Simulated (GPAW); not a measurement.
Runs of GPAW 26.7.0 on BeCr3. It takes space group Pm-3m (No. 221, cubic). Conventional cell: a = 3.511 Å, b = 3.511 Å, c = 3.511 Å, α = 90.00°, β = 90.00°, γ = 90.00°. Cr (site symmetry 4/mmm) has 8 Cr at 2.48 Å and 4 Be at 2.48 Å as nearest neighbours. Be (site symmetry m-3m) is surrounded by 12 Cr at 2.48 Å. The cell comes from a database or a generator and needn't be the stable form of this composition.

| U | gap on the mesh (eV) | pressure (GPa) | moment (μB) | relaxed volume (Å³/atom) |
| --- | --- | --- | --- | --- |
| Cr d U = 6 eV | none | 0.0 | 14.21 | 17.98 |
| Cr d U = 3 eV | none | -0.1 | (c) | 16.93 |
| Cr d U = 8 eV | none | 0.0 | 14.65 | 18.71 |
| Cr d U = 5 eV | none | 0.0 | (a) | (b) |

Alike in all rows: task relaxation of cell and atoms; level PBEsol+U; potentials or basis PAW data sets generated in the run's folder for this functional, pw; spin collinear, ferromagnetic start; cell relaxed; k mesh 6 × 6 × 6; cutoff (eV) 800; smearing fermi-dirac 0.05 eV.

Q: Estimate the missing entries.

A: (a) 13.99; (b) 17.62; (c) 13.53.

Caveats: each step starts from the last one's moments, so a moment once lost doesn't come back; the real-space grid changes only in steps as the cell moves; the electronic state changed during the relaxation; the volume moved by over 15 % at a fixed basis, so the end points are rough; the U is typed as a test and isn't derived for this compound.

A gap of «none» marks a metal or a gap under the smearing width.

Runs at the PBE level aren't shown here.

Cost: 4 timed runs behind this (PBEsol+U cell relaxation; inputs of 4 atoms) took 5 to 9.7 min of wall time each, on one thread of Arm Neoverse V2. The hosts were shared with other jobs, which can slow a run.
